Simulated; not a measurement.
# Hg: candidate structures, part 3 of 3

2 trial structures of Hg are relaxed, then compared.

DFT PBEsol, scalar-relativistic, plane waves, PAW.

## (8) Relaxing again on a mesh for the new cell (candidate B)


The input, input.yaml:

```yaml
crystal:
  lattice:
    - [-1.8184953482, 1.8184953482, 1.8184953482]
    - [1.8184953482, -1.8184953482, 1.8184953482]
    - [1.8184953482, 1.8184953482, -1.8184953482]
  atoms:
    - { symbol: Hg, position: [0.0, 0.0, 0.0] }
basis:
  ecutwfc: 420
kpoints:
  mp_grid: { grid: [22, 22, 22] }
hamiltonian:
  xc: pbesol
scf:
  occupations: { method: gaussian, width: 0.1 }
output:
  forces: true
  stress: true
  eigenvalues: true
relax:
  adjacent_minimum: "off"
  f_tol: 0.01
  max_steps: 80
  cell: { stress_tol: 0.05 }
```

Output:

```text
Warning: RAYON_NUM_THREADS=1 ignored (pool sized by the plan → 1); use --threads N
Engine: dft, x86_64-unknown-linux-gnu
Pseudopotentials: kind: paw
Pseudopotential: Hg, paw, valence charge 20, recommended cutoff 420 eV (normal), Hg.paw
Functional definition: PBEsol
  exchange = pbesol_x
  correlation = pbesol_c
Crystal: 1 atoms, lattice volume = 24.055 Å³
Basis set: ecut = 420 eV, 459 PW (Γ), exchange–correlation on 48×48×48 points (8 copies of the dense FFT grid, shifted against one another)
Bands: 14, of which v1, the nominal top of the filled ones, is band 10 counted from 1 (9 counted from 0)
Symmetry: 48 space group operations
Space group: Im-3m (ITA 229), of the structure as read, at distance tolerance 2.9e-5 Å
k-points: 328 of 10648
Non-local potential: Hg, projectors of the file, l = 0: 3, l = 1: 2, l = 2: 2, l = 3: 1
PAW form: soft (Blöchl's): semilocal exchange-correlation on the pseudo side does not see the compensation charge
PAW frozen core: Hg, regenerated for the run's functional, and the local potential with it (the file was generated under x = pbe(κ = 0.804, μ = 0.2195149727645171), c = pbe(β = 0.06672455060314922))
PAW one-centre angular grid: Hg, 590 points (default); XC on 64 Gauss nodes
Initial density: superposition of atomic densities (neutral atoms: chi_scale 0, normalization atom), corrected by the library's trained network
Initial wavefunctions: pseudopotential atomic-orbital guess
Functional: x = pbesol(κ = 0.804, μ = 0.12345679012345678), c = pbesol(β = 0.046)
SCF iter   1: F=—  HF=-13668.004490 eV  |F-HF|=—  |Δ(HF+E_count)|=         —  Δρ=3.42e-3  dr2=2.50e-3  ethr=1.77e-3  ⟨swp⟩=4.9  Hψ=23239  notcnv=0
preconditioner: auto → Kerker (q_TF=auto, 2.646 Å⁻¹)  [metal: Δε(μ)=0.013 eV  Ē_g=14.883 eV  σ=0.100 eV  W_gap=0.07  n_scr=12 (ndim 8)  ℏωp=26.2 eV  f_vac=0.000  D(μ)=0.19/eV (n_scr^D=0)]
SCF iter   2: F=—  HF=-13668.004072 eV  |F-HF|=—  |Δ(HF+E_count)|=   4.19e-4  Δρ=1.46e-3  dr2=3.84e-4  ethr=1.25e-5  ⟨swp⟩=2.5  Hψ=8989  notcnv=0
SCF iter   3: F=—  HF=-13668.003961 eV  |F-HF|=—  |Δ(HF+E_count)|=   1.11e-4  Δρ=4.01e-4  dr2=1.42e-5  ethr=1.92e-6  ⟨swp⟩=2.0  Hψ=6290  notcnv=0
SCF iter   4: F=—  HF=-13668.003959 eV  |F-HF|=—  |Δ(HF+E_count)|=   1.39e-6  Δρ=4.06e-5  dr2=1.92e-7  ethr=7.11e-8  ⟨swp⟩=2.6  Hψ=7577  notcnv=0
iter 5 did not close the SCF: its close was put off for the readings that it lacked (scf_convergence_deferred on its scf_iter line)
SCF iter   5: F=-13668.003959 eV  HF=-13668.003959 eV  |F-HF|=9.33e-9  |Δ(HF+E_count)|=   1.94e-8  Δρ=1.00e-5  dr2=2.49e-8  ethr=9.60e-10  ⟨swp⟩=2.0  Hψ=7857  notcnv=0
SCF iter   6: F=-13668.003959 eV  HF=-13668.003959 eV  |F-HF|=2.40e-10  |Δ(HF+E_count)|=  8.88e-10  Δρ=1.79e-6  dr2=5.13e-10  ethr=1.25e-10  ⟨swp⟩=2.1  Hψ=14663  notcnv=0
SCF 1 converged in 6 iterations: F = -13668.003959 eV  dr2 = 5.13e-10
relax step   1: F+E_penalty+E_count = -13668.00395913 eV  Δ(F+E_penalty+E_count) = +0.000e0 eV  max|allowed force component| = 0.000e0 eV/Å  Δτ_max = 0.0000 Å  P = -0.181 GPa  Ω = 24.055 Å³  (6 SCF iters, dr2 threshold 1.00e-7 eV, accepted)
Crystal: 1 atoms, lattice volume = 23.964 Å³
Initial density: handed on by an earlier stage of this run
Initial wavefunctions: those handed on with the density
iter 1 solved again at ethr=2.17e-8 eV; its pass at ethr=3.10e-3 eV (dr2=4.35e-6 eV) is discarded
SCF iter   1: F=—  HF=-13668.004050 eV  |F-HF|=—  |Δ(HF+E_count)|=         —  Δρ=1.80e-4  dr2=1.02e-5  ethr=2.17e-8  ⟨swp⟩=2.3  Hψ=29608  notcnv=0
eigensolver tolerance schedule calibrated: the retry pair's looser diagonalisation under-reported the residual by θ = 0.57 (0.11/decade); ethr = c·dr2/N_el runs at the constant in force after the calibration composes with the one it found (an armed cap, an earlier calibration), c = 8.1e-2
preconditioner: auto → Kerker (q_TF=auto, 2.647 Å⁻¹)  [metal: Δε(μ)=0.018 eV  Ē_g=14.948 eV  σ=0.100 eV  W_gap=0.10  n_scr=12 (ndim 8)  ℏωp=26.3 eV  f_vac=0.000  D(μ)=0.19/eV (n_scr^D=0)]
SCF iter   2: F=—  HF=-13668.004048 eV  |F-HF|=—  |Δ(HF+E_count)|=   2.14e-6  Δρ=9.44e-5  dr2=2.84e-6  ethr=2.17e-8  ⟨swp⟩=2.5  Hψ=6489  notcnv=0
SCF iter   3: F=—  HF=-13668.004047 eV  |F-HF|=—  |Δ(HF+E_count)|=   7.85e-7  Δρ=2.53e-5  dr2=1.33e-7  ethr=1.15e-8  ⟨swp⟩=2.1  Hψ=6147  notcnv=0
SCF iter   4: F=-13668.004047 eV  HF=-13668.004047 eV  |F-HF|=9.24e-10  |Δ(HF+E_count)|=   2.08e-8  Δρ=5.58e-6  dr2=4.56e-9  ethr=3.32e-10  ⟨swp⟩=4.0  Hψ=13902  notcnv=0
SCF 2 converged in 4 iterations: F = -13668.004047 eV  dr2 = 4.56e-9
relax step   2: F+E_penalty+E_count = -13668.00404690 eV  Δ(F+E_penalty+E_count) = -8.777e-5 eV  max|allowed force component| = 0.000e0 eV/Å  Δτ_max = 0.0000 Å  P = -0.051 GPa  Ω = 23.964 Å³  energy of the carried Pulay correction = +2.165e-5 eV  (4 SCF iters, dr2 threshold 8.20e-8 eV, accepted)
Crystal: 1 atoms, lattice volume = 23.928 Å³
iter 1 solved again at ethr=3.41e-9 eV; its pass at ethr=3.10e-3 eV (dr2=6.81e-7 eV) is discarded
SCF iter   1: F=—  HF=-13668.004061 eV  |F-HF|=—  |Δ(HF+E_count)|=         —  Δρ=6.94e-5  dr2=1.55e-6  ethr=3.41e-9  ⟨swp⟩=2.3  Hψ=29596  notcnv=0
preconditioner: auto → Kerker (q_TF=auto, 2.648 Å⁻¹)  [metal: Δε(μ)=0.024 eV  Ē_g=14.960 eV  σ=0.100 eV  W_gap=0.13  n_scr=12 (ndim 8)  ℏωp=26.3 eV  f_vac=0.000  D(μ)=0.19/eV (n_scr^D=0)]
SCF iter   2: F=—  HF=-13668.004061 eV  |F-HF|=—  |Δ(HF+E_count)|=   2.61e-7  Δρ=3.78e-5  dr2=4.56e-7  ethr=3.41e-9  ⟨swp⟩=2.6  Hψ=6630  notcnv=0
SCF iter   3: F=—  HF=-13668.004061 eV  |F-HF|=—  |Δ(HF+E_count)|=   1.16e-7  Δρ=1.00e-5  dr2=2.12e-8  ethr=2.28e-9  ⟨swp⟩=2.5  Hψ=6296  notcnv=0
SCF iter   4: F=-13668.004061 eV  HF=-13668.004061 eV  |F-HF|=1.40e-10  |Δ(HF+E_count)|=   3.84e-9  Δρ=2.18e-6  dr2=7.10e-10  ethr=3.29e-11  ⟨swp⟩=4.0  Hψ=14277  notcnv=0
SCF 3 converged in 4 iterations: F = -13668.004061 eV  dr2 = 7.10e-10
relax step   3: F+E_penalty+E_count = -13668.00406109 eV  Δ(F+E_penalty+E_count) = -1.418e-5 eV  max|allowed force component| = 0.000e0 eV/Å  Δτ_max = 0.0000 Å  P = +0.001 GPa  Ω = 23.928 Å³  energy of the carried Pulay correction = +3.019e-5 eV  (4 SCF iters, dr2 threshold 6.58e-9 eV, accepted)
Initial wavefunctions: pseudopotential atomic-orbital guess (no wavefunctions were taken with the density)
iter 1 solved again at ethr=4.34e-10 eV; its pass at ethr=3.10e-3 eV (dr2=8.68e-8 eV) is discarded
SCF iter   1: F=—  HF=-13668.004029 eV  |F-HF|=—  |Δ(HF+E_count)|=         —  Δρ=1.26e-5  dr2=8.11e-9  ethr=4.34e-10  ⟨swp⟩=4.3  Hψ=40174  notcnv=0
preconditioner: auto → Kerker (q_TF=auto, 2.648 Å⁻¹)  [metal: Δε(μ)=0.023 eV  Ē_g=14.961 eV  σ=0.100 eV  W_gap=0.13  n_scr=12 (ndim 8)  ℏωp=26.3 eV  f_vac=0.000  D(μ)=0.19/eV (n_scr^D=0)]
SCF iter   2: F=—  HF=-13668.004029 eV  |F-HF|=—  |Δ(HF+E_count)|=   5.91e-8  Δρ=6.27e-6  dr2=1.77e-9  ethr=4.06e-11  ⟨swp⟩=2.1  Hψ=7772  notcnv=0
SCF iter   3: F=—  HF=-13668.004029 eV  |F-HF|=—  |Δ(HF+E_count)|=   1.25e-9  Δρ=1.20e-6  dr2=1.50e-10  ethr=8.86e-12  ⟨swp⟩=2.5  Hψ=7869  notcnv=0
SCF iter   4: F=-13668.004029 eV  HF=-13668.004029 eV  |F-HF|=1.82e-12  |Δ(HF+E_count)|=  6.73e-11  Δρ=1.99e-7  dr2=6.74e-12  ethr=1.00e-12  ⟨swp⟩=3.3  Hψ=19126  notcnv=0
SCF 4 converged in 4 iterations: F = -13668.004029 eV  dr2 = 6.74e-12
relax step   4: F+E_penalty+E_count = -13668.00402949 eV  Δ(F+E_penalty+E_count) = +3.160e-5 eV  max|allowed force component| = 0.000e0 eV/Å  Δτ_max = 0.0000 Å  P = +0.002 GPa  Ω = 23.928 Å³  stress off target by 1.58e-3 GPa  SCF on the basis re-selected at this cell (its energy is not comparable with the rows above)  (4 SCF iters)
basis re-selected at this cell: Δ(F+E_penalty+E_count) = +3.160e-5 eV, ΔP = +0.001 GPa vs the last step (what re-selecting the basis moved, of the pressure what is left beyond the Pulay correction that the steps carried, after the strain that the cell walked since its last selection, with what the two solves' SCF thresholds leave and, on support functions, any second-order correction that the steps lacked; it is no measure of the basis error at this ecutwfc). This SCF's stress stands 1.58e-3 GPa from its target on what of the cell is left free (relax.cell.stress_tol is 5.00e-2 GPa) and its largest allowed force component is 0.00e0 eV/Å (relax.f_tol is 1.00e-2 eV/Å): within both
SCF converged after 4 iterations
Free energy (F): -13668.004029 eV
Harris-Foulkes:  -13668.004029 eV  (|F-HF|=1.82e-12)
Internal energy: -13668.003101 eV  (E = F + TS)
E sigma→0 (E₀):  -13668.003565 eV
Entropy (-TS):   -0.000928 eV (-0.928 meV/atom)
Fermi energy:    14.235584 eV
--- Per-component energies (eV) ---
  E_band       = -394.023266
  E_kinetic    = 604.655951
  E_local      = -2516.459740  (includes V_loc(G=0)·N_el)
  E_nonlocal   = 76.234607
  E_hartree    = 1074.342452
  E_xc         = -219.113325
  E_vxc        = -261.885235  (∫ρ·V_xc dr)
  E_paw        = -9801.215241  (= ΣΔE_a)
  E_vpaw       = -445.254673  (= ΣTr[D̂ρ^β])
  E_aug_tail   = 0.000888  (compensation charges beyond the density's cutoff)
  E_ewald      = -2886.777345
  E_core_change = 0.328651  (= ΣΔE_core)
  E_smearing   = -0.000928  (= −TS)
  E_closure    = 0.000000  (closes the sum)
  Σ components = -13668.004029   (vs F -13668.004029, Δ=0.00e0)
--- Forces (eV/Å), atoms counted from 1 ---
  atom   1  Hg     0.00000000     0.00000000     0.00000000
  max |Σ_I F_I| component: 7.10e-30 eV/Å
--- Stress (GPa, compression-positive) ---
        0.001582       0.000000       0.000000
        0.000000       0.001582      -0.000000
       -0.000000      -0.000000       0.001582
  P = ⅓ Tr σ = 0.0016 GPa (0.016 kbar)
--- Band table (eV; the first three rows and the last of 328) ---
  k-point 0: bands = ["-100.3610", "-48.7303", "-48.7303", "-48.7303", "5.4138", "7.3509", "7.3509", "7.3509", "8.2339", "8.2339", "28.7566", "28.7566", "28.7566", "30.4321"]
  k-point 1: bands = ["-100.3609", "-48.7310", "-48.7306", "-48.7303", "5.4695", "7.3413", "7.3546", "7.3772", "8.2233", "8.2344", "28.5662", "28.7300", "28.7830", "29.8667"]
  k-point 2: bands = ["-100.3609", "-48.7332", "-48.7314", "-48.7303", "5.6331", "7.3133", "7.3674", "7.4548", "8.1947", "8.2358", "27.5923", "28.4966", "28.8588", "29.2301"]
  k-point 327: bands = ["-100.3587", "-48.7595", "-48.7595", "-48.7595", "6.6399", "6.6399", "8.7204", "8.7204", "8.7204", "17.5548", "18.1429", "18.1429", "18.1429", "24.4472"]
--- Relaxed structure (3 steps of the walk, 3 accepted, 1 SCFs on fresh bases) ---
  F+E_penalty+E_count = -13668.00402949 eV   max|allowed force component| = 0.000e0 eV/Å   (the final SCF, on the basis selected at the relaxed cell)
  cell:  # Å, volume = 23.9279 Å³
    - [-1.8153000811942426, 1.8153000811942426, 1.8153000811942426]
    - [1.8153000811942426, -1.8153000811942426, 1.8153000811942426]
    - [1.8153000811942426, 1.8153000811942426, -1.8153000811942426]
  atoms:
    - { symbol: Hg, position: [0.0, 0.0, 0.0] }
```

Wall time 11 s (1 thread of an x86-64 CPU, shared host); peak memory 0.42 GiB.

Relaxation path:

```csv
step,E - E(step 1) (eV/cell),largest force component (eV/Å),pressure (GPa),volume (Å³)
1,0.0000,0.0000,-0.18,24.05
2,-0.0001,0.0000,-0.05,23.96
3,-0.0001,0.0000,0.00,23.93
4,-0.0001,0.0000,0.00,23.93
```

Step 1 is the start. Step 4 repeats the geometry before it on a plane-wave basis chosen anew for that cell, so its energy need not be comparable with the rows above.

Lengths and angles in the start's conventional setting:

|  | before | after | change |
| --- | --- | --- | --- |
| a (Å) | 3.637 | 3.631 | -0.2 % |
| b (Å) | 3.637 | 3.631 | -0.2 % |
| c (Å) | 3.637 | 3.631 | -0.2 % |
| volume (Å³/atom) | 24.05 | 23.93 | -0.5 % |
| shortest distance (Å) | 3.150 | 3.144 | -0.2 % |
| space group (0.01 Å) | Im-3m | Im-3m | same |

Forces and stress were held to the start's 48 operations: a distortion of lower symmetry was not tested.

## (9) What came out

The summary covers parts 1 to 3.

```
candidate                                                                start  space group at the end  atoms  volume (Å³/atom)  energy above the lowest (meV/atom)  gap on the mesh (eV)
        A  structure listed in a database for this formula (I4_1/amd, No. 141)                I4_1/amd      2             24.87                                 0.0                  0.00
        B                                            bcc type (Im-3m, No. 229)                   Im-3m      1             23.93                                 4.5                  0.00
```

In words: The lowest is A, in I4_1/amd; B follows 5 meV/atom higher. Other structures, not tried here, may lie lower. Spin-orbit coupling is left out for Hg.
